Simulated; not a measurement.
# Ga2O3: Si on a Ga site, part 2 of 4

What does a Si on a Ga site cost in Ga2O3, and how do its neighbours move? It is set in a cell of 40 host atoms.

DFT PBE, scalar-relativistic, plane waves, PAW. Earlier steps stand in the parts before.

### 3 The relaxation

Contents of input.yaml:

```yaml
crystal:
  lattice:
    - [6.14023671, -1.52378368, 0.0]
    - [6.14023671, 1.52378368, 0.0]
    - [-1.38413089, 0.0, 5.65034886]
  atoms:
    - { symbol: Ga, position: [0.3411617, 0.3411617, 0.68526966] }
    - { symbol: Ga, position: [0.6588383, 0.6588383, 0.31473034] }
    - { symbol: Ga, position: [0.9095256, 0.9095256, 0.205214] }
    - { symbol: Ga, position: [0.0904744, 0.0904744, 0.794786] }
    - { symbol: O, position: [0.50353087, 0.50353087, 0.74333591] }
    - { symbol: O, position: [0.49646913, 0.49646913, 0.25666409] }
    - { symbol: O, position: [0.82662894, 0.82662894, 0.43676984] }
    - { symbol: O, position: [0.17337106, 0.17337106, 0.56323016] }
    - { symbol: O, position: [0.16450498, 0.16450498, 0.10915408] }
    - { symbol: O, position: [0.83549502, 0.83549502, 0.89084592] }
basis:
  ecutwfc: 420
kpoints:
  mp_grid: { grid: [10, 10, 6] }
hamiltonian:
  xc: pbe
scf:
  occupations: { method: gaussian, width: 0.02 }
output:
  forces: true
  stress: true
  eigenvalues: true
  write_density: true
  write_potential: true
  elf: true
  volumetric_format: npy
relax:
  adjacent_minimum: "off"
  f_tol: 0.005
  max_steps: 80
  cell: { stress_tol: 0.05 }
```

Launch:

```console
> dft run input.yaml --threads 4 --pin off --max-ram 8192MiB --backend cpu --events-out ev --progress --plain --runs-dir out
```

Log:

```text
Warning: RAYON_NUM_THREADS=4 ignored (pool sized by the plan → 4); use --threads N
basis.fft_grid_basis auto: the FFT boxes are laid along the combinations [[1, -1, 0], [0, 1, 0], [0, 0, 1]] of the cell's own vectors, 3.048, 6.326 and 5.817 Å long. The dense box has 24×45×40 points. Along the cell's own vectors, as sized, it would have 45×45×40, 1.88 times as many. Of the 4 symmetry operations that the crystal satisfies within crystal.symmetry.tolerance (time reversal apart; of a slab, those that keep its plane) the dense box along the cell's own vectors carries 4, and the one as laid loses 2 of those. basis.fft_grid_basis: typed keeps the cell's own vectors: state it where this run's energies or levels are differenced outside the engine with another run's, or held beside a run that keeps those vectors. Those combinations have planes normal to reciprocal vector 3, as the cell's own vectors have. Each planar average written beside output.write_density, output.write_potential has a row for each plane of the box: 40. The volumetric files lie along those combinations, not along the cell's own vectors: a cube or XSF file states them, and fields.json those of NumPy files.
Engine: dft, x86_64-unknown-linux-gnu
Pseudopotentials: kind: paw
Pseudopotential: Ga, paw, valence charge 13, recommended cutoff 420 eV (normal), Ga.paw
Pseudopotential: O, paw, valence charge 6, recommended cutoff 420 eV (normal), O.paw
Functional definition: PBE
  parameter kappa = 0.804
  parameter beta = 0.06672455060314922
  exchange = pbe_x(kappa = kappa, mu = beta*pi^2/3)
  correlation = pbe_c(beta = beta)
Crystal: 10 atoms, lattice volume = 105.734 Å³
Basis set: ecut = 420 eV, 2047 PW (Γ), FFT grids on a1−a2, a2, a3, exchange–correlation on 48×90×80 points (8 copies of the dense FFT grid, shifted against one another)
Bands: 54, of which v1, the nominal top of the filled ones, is band 44 counted from 1 (43 counted from 0)
Symmetry: 4 space group operations
Space group: C2/m (ITA 12), of the structure as read, at distance tolerance 4.7e-5 Å
k-points: 172 of 600
Non-local potential: Ga, projectors of the file, l = 0: 2, l = 1: 2, l = 2: 3, l = 3: 1
Non-local potential: O, projectors of the file, l = 0: 2, l = 1: 2, l = 2: 1
PAW form: soft (Blöchl's): semilocal exchange-correlation on the pseudo side does not see the compensation charge
PAW one-centre angular grid: Ga, 590 points (default); XC on 64 Gauss nodes
PAW one-centre angular grid: O, 110 points (default); XC on 64 Gauss nodes
Initial density: superposition of atomic densities (neutral atoms: chi_scale 0, normalization atom), corrected by the library's trained network
Initial wavefunctions: pseudopotential atomic-orbital guess
Functional: x = pbe(κ = 0.804, μ = 0.2195149727645171), c = pbe(β = 0.06672455060314922)
SCF iter   1: F=—  HF=-18540.039214 eV  |F-HF|=—  |Δ(HF+E_count)|=         —  Δρ=1.11e-3  dr2=4.15e-4  ethr=1.77e-3  ⟨swp⟩=6.1  Hψ=34070  notcnv=0  defer=19
preconditioner: auto → Resta (q_TF=auto, 2.646 Å⁻¹)  ε∞=4.7  [insulator: Δε(μ)=2.301 eV  Ē_g=17.726 eV  σ=0.020 eV  W_gap=1.00  n_scr=34 (ndim 8)  ℏωp=33.9 eV  f_vac=0.015  D(μ)=0.00/eV (n_scr^D=0)  ε∞_Penn≈4.7]
SCF iter   2: F=—  HF=-18540.040245 eV  |F-HF|=—  |Δ(HF+E_count)|=   1.03e-3  Δρ=5.88e-4  dr2=1.33e-4  ethr=4.72e-7  ⟨swp⟩=2.8  Hψ=19394  notcnv=0  defer=463
SCF iter   3: F=—  HF=-18540.040689 eV  |F-HF|=—  |Δ(HF+E_count)|=   4.44e-4  Δρ=2.21e-4  dr2=3.68e-5  ethr=1.51e-7  ⟨swp⟩=2.0  Hψ=16175  notcnv=0  defer=463
SCF iter   4: F=—  HF=-18540.040795 eV  |F-HF|=—  |Δ(HF+E_count)|=   1.06e-4  Δρ=6.23e-5  dr2=3.62e-6  ethr=4.18e-8  ⟨swp⟩=2.0  Hψ=15173  notcnv=0  defer=463
SCF iter   5: F=—  HF=-18540.040798 eV  |F-HF|=—  |Δ(HF+E_count)|=   2.77e-6  Δρ=2.85e-5  dr2=8.35e-7  ethr=4.11e-9  ⟨swp⟩=2.0  Hψ=15003  notcnv=0  defer=463
SCF iter   6: F=—  HF=-18540.040798 eV  |F-HF|=—  |Δ(HF+E_count)|=   3.65e-7  Δρ=1.46e-5  dr2=1.75e-7  ethr=9.49e-10  ⟨swp⟩=2.0  Hψ=16003  notcnv=0  defer=463
SCF iter   7: F=-18540.040798 eV  HF=-18540.040798 eV  |F-HF|=7.89e-9  |Δ(HF+E_count)|=   4.58e-8  Δρ=3.91e-6  dr2=1.03e-8  ethr=1.14e-10  ⟨swp⟩=13.0  Hψ=61806  notcnv=0
SCF 1 converged in 7 iterations: F = -18540.040798 eV  dr2 = 1.03e-8
relax step   1: F+E_penalty+E_count = -18540.04079803 eV  Δ(F+E_penalty+E_count) = +0.000e0 eV  max|allowed force component| = 1.520e-1 eV/Å  Δτ_max = 0.0000 Å  P = +6.744 GPa  Ω = 105.734 Å³  (7 SCF iters, dr2 threshold 1.00e-7 eV, accepted)
Crystal: 10 atoms, lattice volume = 107.975 Å³
Basis set: ecut = 420 eV, 2089 PW (Γ), FFT grids on a1−a2, a2, a3, exchange–correlation on 48×90×80 points (8 copies of the dense FFT grid, shifted against one another)
Initial density: handed on by an earlier stage of this run
Initial wavefunctions: those handed on with the density
iter 1 solved again at ethr=1.29e-5 eV; its pass at ethr=3.10e-3 eV (dr2=1.13e-2 eV) is discarded
SCF iter   1: F=—  HF=-18540.094892 eV  |F-HF|=—  |Δ(HF+E_count)|=         —  Δρ=3.93e-3  dr2=1.12e-2  ethr=1.29e-5  ⟨swp⟩=2.9  Hψ=43915  notcnv=0
preconditioner: auto → Resta (q_TF=auto, 2.637 Å⁻¹)  ε∞=4.7  [insulator: Δε(μ)=2.121 eV  Ē_g=17.530 eV  σ=0.020 eV  W_gap=1.00  n_scr=34 (ndim 8)  ℏωp=33.5 eV  f_vac=0.020  D(μ)=0.00/eV (n_scr^D=0)  ε∞_Penn≈4.7]
SCF iter   2: F=—  HF=-18540.091978 eV  |F-HF|=—  |Δ(HF+E_count)|=   2.91e-3  Δρ=1.37e-3  dr2=1.14e-3  ethr=1.27e-5  ⟨swp⟩=2.6  Hψ=18338  notcnv=0
SCF iter   3: F=—  HF=-18540.091948 eV  |F-HF|=—  |Δ(HF+E_count)|=   2.95e-5  Δρ=6.28e-4  dr2=3.31e-4  ethr=1.30e-6  ⟨swp⟩=1.0  Hψ=9288  notcnv=0
SCF iter   4: F=—  HF=-18540.092123 eV  |F-HF|=—  |Δ(HF+E_count)|=   1.74e-4  Δρ=1.68e-4  dr2=2.36e-5  ethr=3.76e-7  ⟨swp⟩=2.4  Hψ=17092  notcnv=0
SCF iter   5: F=—  HF=-18540.092132 eV  |F-HF|=—  |Δ(HF+E_count)|=   9.14e-6  Δρ=1.02e-4  dr2=8.77e-6  ethr=2.68e-8  ⟨swp⟩=2.0  Hψ=16741  notcnv=0
SCF iter   6: F=-18540.092132 eV  HF=-18540.092131 eV  |F-HF|=2.15e-7  |Δ(HF+E_count)|=   4.41e-7  Δρ=1.74e-5  dr2=2.65e-7  ethr=1.14e-9  ⟨swp⟩=8.3  Hψ=71229  notcnv=0
SCF 2 converged in 6 iterations: F = -18540.092132 eV  dr2 = 2.65e-7
relax step   2: F+E_penalty+E_count = -18540.09213156 eV  Δ(F+E_penalty+E_count) = -5.133e-2 eV  max|allowed force component| = 8.979e-2 eV/Å  Δτ_max = 0.0124 Å  P = +2.634 GPa  Ω = 107.975 Å³  energy of the carried Pulay correction = -1.064e-2 eV  (6 SCF iters, dr2 threshold 1.00e-6 eV, accepted)
Crystal: 10 atoms, lattice volume = 109.375 Å³
Basis set: ecut = 420 eV, 2133 PW (Γ), FFT grids on a1−a2, a2, a3, exchange–correlation on 48×90×80 points (8 copies of the dense FFT grid, shifted against one another)
iter 1 solved again at ethr=5.29e-6 eV; its pass at ethr=3.10e-3 eV (dr2=4.65e-3 eV) is discarded
SCF iter   1: F=—  HF=-18540.099037 eV  |F-HF|=—  |Δ(HF+E_count)|=         —  Δρ=2.39e-3  dr2=4.47e-3  ethr=5.29e-6  ⟨swp⟩=2.6  Hψ=44554  notcnv=0
preconditioner: auto → Resta (q_TF=auto, 2.631 Å⁻¹)  ε∞=4.7  [insulator: Δε(μ)=2.018 eV  Ē_g=17.434 eV  σ=0.020 eV  W_gap=1.00  n_scr=34 (ndim 8)  ℏωp=33.3 eV  f_vac=0.021  D(μ)=0.00/eV (n_scr^D=0)  ε∞_Penn≈4.7]
SCF iter   2: F=—  HF=-18540.097813 eV  |F-HF|=—  |Δ(HF+E_count)|=   1.22e-3  Δρ=7.33e-4  dr2=3.85e-4  ethr=5.08e-6  ⟨swp⟩=2.7  Hψ=18465  notcnv=0
SCF iter   3: F=—  HF=-18540.097938 eV  |F-HF|=—  |Δ(HF+E_count)|=   1.25e-4  Δρ=3.59e-4  dr2=1.24e-4  ethr=4.37e-7  ⟨swp⟩=1.0  Hψ=9288  notcnv=0
SCF iter   4: F=—  HF=-18540.097960 eV  |F-HF|=—  |Δ(HF+E_count)|=   2.15e-5  Δρ=8.22e-5  dr2=5.44e-6  ethr=1.40e-7  ⟨swp⟩=2.2  Hψ=16273  notcnv=0
SCF iter   5: F=—  HF=-18540.097964 eV  |F-HF|=—  |Δ(HF+E_count)|=   4.78e-6  Δρ=5.28e-5  dr2=2.36e-6  ethr=1.14e-9  ⟨swp⟩=11.3  Hψ=86962  notcnv=0
SCF iter   6: F=-18540.097963 eV  HF=-18540.097963 eV  |F-HF|=9.54e-8  |Δ(HF+E_count)|=   9.78e-7  Δρ=1.10e-5  dr2=9.38e-8  ethr=1.14e-9  ⟨swp⟩=6.9  Hψ=66066  notcnv=0
SCF 3 converged in 6 iterations: F = -18540.097963 eV  dr2 = 9.38e-8
relax step   3: F+E_penalty+E_count = -18540.09796341 eV  Δ(F+E_penalty+E_count) = -5.832e-3 eV  max|allowed force component| = 2.333e-2 eV/Å  Δτ_max = 0.0038 Å  P = +0.135 GPa  Ω = 109.375 Å³  energy of the carried Pulay correction = -1.717e-2 eV  (6 SCF iters, dr2 threshold 1.00e-6 eV, accepted)
[... 11 lines left out ...]
relax step   4: F+E_penalty+E_count = -18540.09783339 eV  Δ(F+E_penalty+E_count) = +1.300e-4 eV  max|allowed force component| = 1.601e-2 eV/Å  Δτ_max = 0.0032 Å  P = -0.019 GPa  Ω = 109.450 Å³  energy of the carried Pulay correction = -1.752e-2 eV  (6 SCF iters, dr2 threshold 1.96e-7 eV, accepted)
[... 10 lines left out ...]
relax step   5: F+E_penalty+E_count = -18540.09794212 eV  Δ(F+E_penalty+E_count) = -1.087e-4 eV  max|allowed force component| = 9.071e-3 eV/Å  Δτ_max = 0.0029 Å  P = +0.000 GPa  Ω = 109.440 Å³  energy of the carried Pulay correction = -1.748e-2 eV  (6 SCF iters, dr2 threshold 1.60e-8 eV, accepted)
[... 8 lines left out ...]
relax step   6: F+E_penalty+E_count = -18540.09795122 eV  Δ(F+E_penalty+E_count) = -9.103e-6 eV  max|allowed force component| = 1.630e-3 eV/Å  Δτ_max = 0.0009 Å  P = +0.001 GPa  Ω = 109.440 Å³  energy of the carried Pulay correction = -1.747e-2 eV  (5 SCF iters, dr2 threshold 5.14e-9 eV, accepted)
[... 12 lines left out ...]
relax step   7: F+E_penalty+E_count = -18540.11885717 eV  Δ(F+E_penalty+E_count) = -2.091e-2 eV  max|allowed force component| = 1.755e-3 eV/Å  Δτ_max = 0.0000 Å  P = +0.302 GPa  Ω = 109.440 Å³  stress off target by 3.25e-1 GPa  SCF on the basis re-selected at this cell (its energy is not comparable with the rows above)  (8 SCF iters)
[... 11 lines left out ...]
relax step   8: F+E_penalty+E_count = -18540.11812694 eV  Δ(F+E_penalty+E_count) = +7.302e-4 eV  max|allowed force component| = 1.455e-3 eV/Å  Δτ_max = 0.0024 Å  P = +0.012 GPa  Ω = 109.638 Å³  energy of the carried Pulay correction = -9.285e-4 eV  (5 SCF iters, dr2 threshold 2.65e-7 eV, accepted)
iter 1 solved again at ethr=5.30e-8 eV; its pass at ethr=3.10e-3 eV (dr2=4.67e-5 eV) is discarded
SCF iter   1: F=—  HF=-18540.118694 eV  |F-HF|=—  |Δ(HF+E_count)|=         —  Δρ=1.52e-4  dr2=6.76e-7  ethr=5.30e-8  ⟨swp⟩=3.1  Hψ=60696  notcnv=0
preconditioner: auto → Resta (q_TF=auto, 2.630 Å⁻¹)  ε∞=4.6  [insulator: Δε(μ)=2.012 eV  Ē_g=17.433 eV  σ=0.020 eV  W_gap=1.00  n_scr=34 (ndim 8)  ℏωp=33.3 eV  f_vac=0.020  D(μ)=0.00/eV (n_scr^D=0)  ε∞_Penn≈4.6]
SCF iter   2: F=—  HF=-18540.119053 eV  |F-HF|=—  |Δ(HF+E_count)|=   3.59e-4  Δρ=7.68e-5  dr2=1.79e-7  ethr=7.68e-10  ⟨swp⟩=2.0  Hψ=16721  notcnv=0
SCF iter   3: F=—  HF=-18540.119129 eV  |F-HF|=—  |Δ(HF+E_count)|=   7.55e-5  Δρ=1.42e-5  dr2=2.80e-8  ethr=2.03e-10  ⟨swp⟩=2.2  Hψ=13803  notcnv=0
SCF iter   4: F=—  HF=-18540.119131 eV  |F-HF|=—  |Δ(HF+E_count)|=   2.25e-6  Δρ=1.60e-6  dr2=1.33e-9  ethr=3.18e-11  ⟨swp⟩=2.0  Hψ=15972  notcnv=0
SCF iter   5: F=—  HF=-18540.119131 eV  |F-HF|=—  |Δ(HF+E_count)|=   1.40e-8  Δρ=6.76e-7  dr2=4.13e-10  ethr=1.51e-12  ⟨swp⟩=3.0  Hψ=18671  notcnv=0
SCF iter   6: F=-18540.119131 eV  HF=-18540.119131 eV  |F-HF|=6.55e-11  |Δ(HF+E_count)|=   2.48e-9  Δρ=1.63e-7  dr2=2.50e-11  ethr=1.00e-12  ⟨swp⟩=4.2  Hψ=44942  notcnv=0
SCF 9 converged in 6 iterations: F = -18540.119131 eV  dr2 = 2.50e-11
relax step   9: F+E_penalty+E_count = -18540.11913106 eV  Δ(F+E_penalty+E_count) = -1.004e-3 eV  max|allowed force component| = 1.567e-3 eV/Å  Δτ_max = 0.0000 Å  P = +0.018 GPa  Ω = 109.638 Å³  stress off target by 2.13e-2 GPa  SCF on the basis re-selected at this cell (its energy is not comparable with the rows above)  (6 SCF iters)
basis re-selected at this cell: Δ(F+E_penalty+E_count) = -1.004e-3 eV, ΔP = +0.006 GPa vs the last step (what re-selecting the basis moved, of the pressure what is left beyond the Pulay correction that the steps carried, after the strain that the cell walked since its last selection, with what the two solves' SCF thresholds leave and, on support functions, any second-order correction that the steps lacked; it is no measure of the basis error at this ecutwfc). This SCF's stress stands 2.13e-2 GPa from its target on what of the cell is left free (relax.cell.stress_tol is 5.00e-2 GPa) and its largest allowed force component is 1.57e-3 eV/Å (relax.f_tol is 5.00e-3 eV/Å): within both
SCF converged after 6 iterations
Free energy (F): -18540.119131 eV
Harris-Foulkes:  -18540.119131 eV  (|F-HF|=6.55e-11)
Internal energy: -18540.119131 eV  (E = F + TS)
E sigma→0 (E₀):  -18540.119131 eV
Fermi energy:    8.565084 eV
--- Per-component energies (eV) ---
  E_band       = -146.322669
  E_kinetic    = 1514.175846
  E_local      = -9271.242505  (includes V_loc(G=0)·N_el)
  E_nonlocal   = 2020.201716
  E_hartree    = 4150.812723
  E_xc         = -710.597936
  E_vxc        = -787.666423  (∫ρ·V_xc dr)
  E_paw        = -8942.042468  (= ΣΔE_a)
  E_vpaw       = -1923.431382  (= ΣTr[D̂ρ^β])
  E_aug_tail   = 0.014301  (compensation charges beyond the density's cutoff)
  E_ewald      = -7301.440807
  E_smearing   = -0.000000  (= −TS)
  E_closure    = -0.000000  (closes the sum)
  Σ components = -18540.119131   (vs F -18540.119131, Δ=0.00e0)
--- Forces (eV/Å), atoms counted from 1 ---
  atom   1  Ga     0.00083896    -0.00000000     0.00097473
  atom   2  Ga    -0.00083896     0.00000000    -0.00097473
  atom   3  Ga     0.00156729    -0.00000000     0.00018728
  atom   4  Ga    -0.00156729     0.00000000    -0.00018728
  atom   5  O      0.00081277    -0.00000000     0.00010488
  atom   6  O     -0.00081277     0.00000000    -0.00010488
  atom   7  O     -0.00044286    -0.00000000    -0.00052651
  atom   8  O      0.00044286     0.00000000     0.00052651
  atom   9  O      0.00025831    -0.00000000     0.00005501
  atom  10  O     -0.00025831     0.00000000    -0.00005501
  max |Σ_I F_I| component: 0.00e0 eV/Å
--- Stress (GPa, compression-positive) ---
        0.021289       0.000000      -0.000638
        0.000000       0.018930      -0.000000
       -0.000638      -0.000000       0.013938
  P = ⅓ Tr σ = 0.0181 GPa (0.181 kbar)
--- Band table (eV; the first three rows and the last of 172) ---
  k-point 0: bands = ["-11.0494", "-10.0014", "-9.9727", "-9.8699", "-9.4256", "-9.4235", "-5.4230", "-5.3943", "-5.3897", "-5.3322", "-5.2423", "-5.2420", "-5.2268", "-5.2262", "-5.1670", "-5.0612", "-5.0491", "-5.0457", "-5.0276", "-5.0133", "-5.0065", "-4.9694", "-4.9580", "-4.8426", "-4.7148", "-4.6451", "0.7458", "1.7811", "2.8639", "3.5613", "4.1807", "4.9775", "5.1097", "5.4225", "5.6418", "5.6991", "5.9657", "6.0136", "6.5847", "6.8621", "6.9026", "7.0932", "7.2732", "7.5382", "9.5708", "12.9338", "13.8526", "14.0265", "15.1165", "15.9732", "16.5573", "16.7760", "18.5475", "19.5822"]
  k-point 1: bands = ["-11.0029", "-10.0901", "-9.9818", "-9.8231", "-9.4681", "-9.3926", "-5.4160", "-5.3953", "-5.3904", "-5.3315", "-5.2814", "-5.2359", "-5.2354", "-5.2176", "-5.1650", "-5.0634", "-5.0575", "-5.0534", "-5.0399", "-5.0190", "-5.0055", "-4.9583", "-4.9570", "-4.8240", "-4.7731", "-4.5503", "0.8619", "1.9206", "2.7310", "3.5807", "4.2315", "4.9784", "5.2126", "5.3706", "5.5872", "5.6351", "5.8805", "5.9714", "6.4610", "6.9102", "6.9189", "6.9242", "7.2380", "7.3206", "10.0688", "13.0609", "13.7014", "14.1219", "14.9618", "16.1015", "16.3485", "16.9642", "18.7880", "19.6088"]
  k-point 2: bands = ["-10.8818", "-10.2690", "-9.9936", "-9.7551", "-9.5010", "-9.3901", "-5.3990", "-5.3967", "-5.3921", "-5.3366", "-5.3266", "-5.2734", "-5.2218", "-5.1976", "-5.1656", "-5.0753", "-5.0717", "-5.0671", "-5.0540", "-5.0221", "-5.0040", "-4.9556", "-4.9380", "-4.8261", "-4.7914", "-4.4441", "1.1949", "2.1215", "2.5343", "3.5315", "4.3808", "5.0049", "5.0394", "5.4024", "5.5076", "5.6342", "5.7210", "6.0133", "6.2207", "6.4372", "6.9239", "6.9983", "7.0430", "7.2799", "11.0209", "12.8641", "13.6753", "14.2715", "14.9723", "15.5473", "16.8620", "17.1148", "19.0178", "19.1917"]
  k-point 171: bands = ["-10.6690", "-10.3050", "-10.1465", "-9.8388", "-9.5524", "-9.3367", "-5.4071", "-5.4014", "-5.4003", "-5.3804", "-5.3283", "-5.3254", "-5.2227", "-5.2074", "-5.1822", "-5.1681", "-5.0847", "-5.0832", "-5.0620", "-5.0554", "-5.0016", "-4.9789", "-4.9535", "-4.9016", "-4.4255", "-4.2805", "2.0232", "2.2719", "2.4604", "2.9645", "4.0806", "4.5391", "4.7621", "4.9929", "5.2052", "5.4963", "5.7682", "6.3479", "6.6424", "6.8551", "6.9232", "6.9243", "6.9753", "7.5489", "12.3172", "12.5425", "13.3831", "13.6661", "14.3739", "15.0210", "17.0655", "17.4433", "18.9549", "19.3038"]
--- Relaxed structure (7 steps of the walk, 7 accepted, 2 SCFs on fresh bases) ---
  F+E_penalty+E_count = -18540.11913106 eV   max|allowed force component| = 1.567e-3 eV/Å   (the final SCF, on the basis selected at the relaxed cell)
  cell:  # Å, volume = 109.6382 Å³
    - [6.227096950871175, -1.5416465331398148, 0.006223737699325487]
    - [6.227096950871175, 1.5416465331398148, 0.006223737699325477]
    - [-1.397983719671824, -1.951385843894233e-17, 5.708937263729455]
  atoms:
    - { symbol: Ga, position: [0.34149696331018004, 0.34149696331018004, 0.6858233480094684] }
    - { symbol: Ga, position: [0.65850303668982, 0.65850303668982, 0.31417665199053163] }
    - { symbol: Ga, position: [0.9100736975456223, 0.9100736975456223, 0.2052722653432764] }
    - { symbol: Ga, position: [0.08992630245437792, 0.08992630245437791, 0.7947277346567235] }
    - { symbol: O, position: [0.5039752965528693, 0.5039752965528693, 0.7433114550657621] }
    - { symbol: O, position: [0.49602470344713073, 0.49602470344713073, 0.2566885449342379] }
    - { symbol: O, position: [0.8263047161740901, 0.8263047161740901, 0.4356657562915051] }
    - { symbol: O, position: [0.1736952838259101, 0.1736952838259101, 0.5643342437084948] }
    - { symbol: O, position: [0.1635091314024853, 0.1635091314024853, 0.10920192065398852] }
    - { symbol: O, position: [0.8364908685975148, 0.8364908685975148, 0.8907980793460116] }
```

Run time: 7.2 min. Hardware: 4 threads of AMD EPYC (Zen 3), shared host; peak memory 1 GiB.

The steps of the relaxation:

```csv
step,energy from step 1 (eV/cell),largest force component (eV/Å),pressure (GPa),volume (Å³)
1,0.0000,0.1520,6.74,105.73
2,-0.0513,0.0898,2.63,107.98
3,-0.0572,0.0233,0.14,109.37
4,-0.0570,0.0160,-0.02,109.45
5,-0.0571,0.0091,0.00,109.44
6,-0.0572,0.0016,0.00,109.44
7,-0.0781,0.0018,0.30,109.44
8,-0.0773,0.0015,0.01,109.64
9,-0.0783,0.0016,0.02,109.64
```

Step 1 is the start. Steps 7, 9 each repeat the geometry before them on a plane-wave basis chosen anew, so the energy can jump there without any move.

Lengths and angles in the start's conventional setting:

|  | before | after | change |
| --- | --- | --- | --- |
| a (Å) | 12.280 | 12.454 | +1.4 % |
| b (Å) | 3.048 | 3.083 | +1.2 % |
| c (Å) | 5.817 | 5.878 | +1.0 % |
| β (°) | 103.76 | 103.70 | -0.1 % |
| volume (Å³/atom) | 10.57 | 10.96 | +3.7 % |
| shortest distance (Å) | 1.838 | 1.858 | +1.1 % |
| space group (0.01 Å) | C2/m | C2/m | same |

Forces and stress were held to the start's 4 operations: a distortion of lower symmetry was not tested.

Axes a, b and c in the maps are those of this run's conventional cell (a, b, c = 12.454, 3.083, 5.878 Å).

Density in a lattice plane of the grid's cell (edges 12.45 and 5.88 Å, at 0.000 of the third edge), which holds Ga and O.

Ten even steps from '0' (0.03 e/Å³) to '9' (42.47 e/Å³):
```
000000000000000000001000
009100000000100000000000
000000009200100000000000
000010001000000000000000
000010000000000000001000
000000000000000010001000
000000000000100290000000
000000000000100000000190
000010000000000000000000
000000000000000000000000
```
Columns run along the first of these edges and rows up along the second, over one cell in 24 and 10 even steps from the bottom left corner. Atoms in the plane (fractional): Ga at (0.34, 0.69), Ga at (0.66, 0.31), Ga at (0.91, 0.21), Ga at (0.09, 0.79), O at (0.50, 0.74), O at (0.50, 0.26), O at (0.83, 0.44), O at (0.17, 0.56), O at (0.16, 0.11), O at (0.84, 0.89).

ELF in the same plane.

Ten even steps from ' ' (0.01) to '@' (0.86):
```
  ......::            --%%##--      ##@@--@@**  
......  ....  ......::@@%%%%++      ++@@%%%%::  
....  ::##%%--..    ::@@**@@==        ::..      
  ..::@@++%%++..  ..::%%@@++          ..++++..  
    ==@@%%%%::....              ....::%%%%@@==  
    ..++++..          ++@@%%::..  ..++%%++@@::..
..      ..::        ==@@**@@::    ..--%%##::  ..
..  ::%%%%@@++      ++%%%%@@::......  ....  ....
    **@@--@@##      --##%%--            ::......
  ..++@@@@##..                      ..##@@@@++..
```
Columns run along the first of these edges and rows up along the second, over one cell in 24 and 10 even steps from the bottom left corner. Atoms in the plane (fractional): Ga at (0.34, 0.69), Ga at (0.66, 0.31), Ga at (0.91, 0.21), Ga at (0.09, 0.79), O at (0.50, 0.74), O at (0.50, 0.26), O at (0.83, 0.44), O at (0.17, 0.56), O at (0.16, 0.11), O at (0.84, 0.89).

Both are smooth fields of the valence electrons: close to the nuclei they are not physical.

Maxima of ELF outside the ion cores: 0.87 beside O, off the lines to its neighbours, 0.7 Å from O; 0.85 in the shell around O, 0.6 Å from O; 0.83 on the O–Ga line, 0.7 Å from O.

[end of part 2 of 4]
